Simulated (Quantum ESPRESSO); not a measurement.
A calculation with Quantum ESPRESSO 7.5 of CoIr (ASE script, Cartesian positions):

Contents of run.py:

```python
import numpy as np
from ase.calculators.espresso import Espresso, EspressoProfile
from ase.io import read

atoms = read('CoIr.xyz')
atoms.set_initial_magnetic_moments([0.6, 2.0])

input_data = {
    'control': {'calculation': 'scf', 'prefix': 'pwscf', 'outdir': './tmp', 'tprnfor': True, 'tstress': True, 'disk_io': 'nowf'},
    'system': {'ecutwfc': 56.0, 'ecutrho': 448.0, 'nbnd': 27, 'occupations': 'smearing', 'smearing': 'fd', 'degauss': 0.00367493, 'nspin': 2},
    'electrons': {'conv_thr': 4e-10, 'electron_maxstep': 120, 'mixing_beta': 0.3},
}
pseudopotentials = {'Co': 'co_pbesol_v1.2.uspp.F.UPF', 'Ir': 'ir_pbesol_v1.2.uspp.F.UPF'}
profile = EspressoProfile(command='mpirun -n 2 pw.x -nk 2', pseudo_dir='pseudo')
dft = Espresso(profile=profile, input_data=input_data, pseudopotentials=pseudopotentials, kpts=(12, 12, 12), koffset=(0, 0, 0))
atoms.calc = dft

print(f'energy {atoms.get_potential_energy():.8f} eV')
print('forces (eV/A)')
print(np.round(atoms.get_forces(), 6))
print('stress (eV/A^3, Voigt)')
print(np.round(atoms.get_stress(), 8))
print(f'Fermi level {dft.get_fermi_level():.4f} eV')
```

The input CoIr.xyz:

```xyz
2
Lattice="1.3242119532 0.7645341276 4.1647751762 -1.3242119532 0.7645341276 4.1647751762 0.0000000000 -1.5290682553 4.1647751762" Properties=species:S:1:pos:R:3 pbc="T T T"
Ir     0.0000000000     -0.0000000001      6.2471627643
Co     0.0000000000      0.0000000000      0.0000000000
```

Potentials or basis: GBRV 1.5 PBEsol.

The run is started by

```console
$ OMP_NUM_THREADS=1 python run.py
```

The cell comes from a database or a generator and needn't be the stable form of this composition.

Task: Write the same calculation in another form: native input, structure typed inline.

Result: As run:

Contents of pw.in:

```
&CONTROL
  calculation = 'scf'
  prefix = 'pwscf'
  outdir = './tmp'
  pseudo_dir = './pseudo'
  tprnfor = .true.
  tstress = .true.
  disk_io = 'low'
/
&SYSTEM
  ibrav = 0
  celldm(1) = 8
  nat = 2
  ntyp = 2
  ecutwfc = 56
  ecutrho = 448
  nbnd = 27
  occupations = 'smearing'
  smearing = 'fd'
  degauss = 0.00367493
  nspin = 2
  starting_magnetization(1) = 0.04
  starting_magnetization(2) = 0.1176
/
&ELECTRONS
  conv_thr = 4d-10
  electron_maxstep = 120
  mixing_beta = 0.3
/
ATOMIC_SPECIES
Ir   192.2170 ir_pbesol_v1.2.uspp.F.UPF
Co    58.9332 co_pbesol_v1.2.uspp.F.UPF
CELL_PARAMETERS alat
  0.3127997403130   0.1805950142617   0.9837855567073
 -0.3127997403130   0.1805950142617   0.9837855567073
  0.0000000000000  -0.3611900285470   0.9837855567073
ATOMIC_POSITIONS crystal
Ir     0.5000000000    0.5000000000    0.5000000000
Co     0.0000000000    0.0000000000    0.0000000000
K_POINTS automatic
12 12 12 0 0 0
```

File pp_density.in:

```
&INPUTPP
  prefix = 'pwscf'
  outdir = './tmp'
  filplot = 'density.dat'
  plot_num = 0
/
&PLOT
  nfile = 1
  filepp(1) = 'density.dat'
  iflag = 3
  output_format = 6
  fileout = 'density.cube'
/
```

The input pp_potential.in:

```
&INPUTPP
  prefix = 'pwscf'
  outdir = './tmp'
  filplot = 'potential.dat'
  plot_num = 11
/
&PLOT
  nfile = 1
  filepp(1) = 'potential.dat'
  iflag = 3
  output_format = 6
  fileout = 'potential.cube'
/
```

The input pp_spin.in:

```
&INPUTPP
  prefix = 'pwscf'
  outdir = './tmp'
  filplot = 'spin.dat'
  plot_num = 6
/
&PLOT
  nfile = 1
  filepp(1) = 'spin.dat'
  iflag = 3
  output_format = 6
  fileout = 'spin.cube'
/
```

Potentials or basis: GBRV 1.5 PBEsol.

Launch:

```bash
$ OMP_NUM_THREADS=1 mpirun -n 2 pw.x -nk 2 -in pw.in > pw.out
$ OMP_NUM_THREADS=1 mpirun -n 1 pp.x -in pp_density.in > pp_density.out
$ OMP_NUM_THREADS=1 mpirun -n 1 pp.x -in pp_potential.in > pp_potential.out
$ OMP_NUM_THREADS=1 mpirun -n 1 pp.x -in pp_spin.in > pp_spin.out
```

Both were run:

|  | ASE script, Cartesian positions | native input, structure typed inline |
| --- | --- | --- |
| Pressure | -4.2 GPa | -4.2 GPa |
| Band gap on the k mesh | none (metal or under the smearing width) | none (metal or under the smearing width) |
| Net moment | 1.78 μB per cell | 1.78 μB per cell |
| Absolute moment | 1.92 μB per cell | 1.92 μB per cell |
| Site moments | Ir +0.22; Co +1.61 μB | Ir +0.22; Co +1.61 μB |
| Valence electrons inside the program's atomic spheres | Ir 12.39; Co 15.79 | Ir 12.39; Co 15.79 |

Keys that steer only the numerical path or the files written may differ.

Of two timed runs behind this (PBEsol single point; inputs of 2 atoms), the shorter needed 4.3 min of wall time and the longer 4.4 min, on 2 MPI ranks of Arm Neoverse V2. The hosts were shared with other jobs.
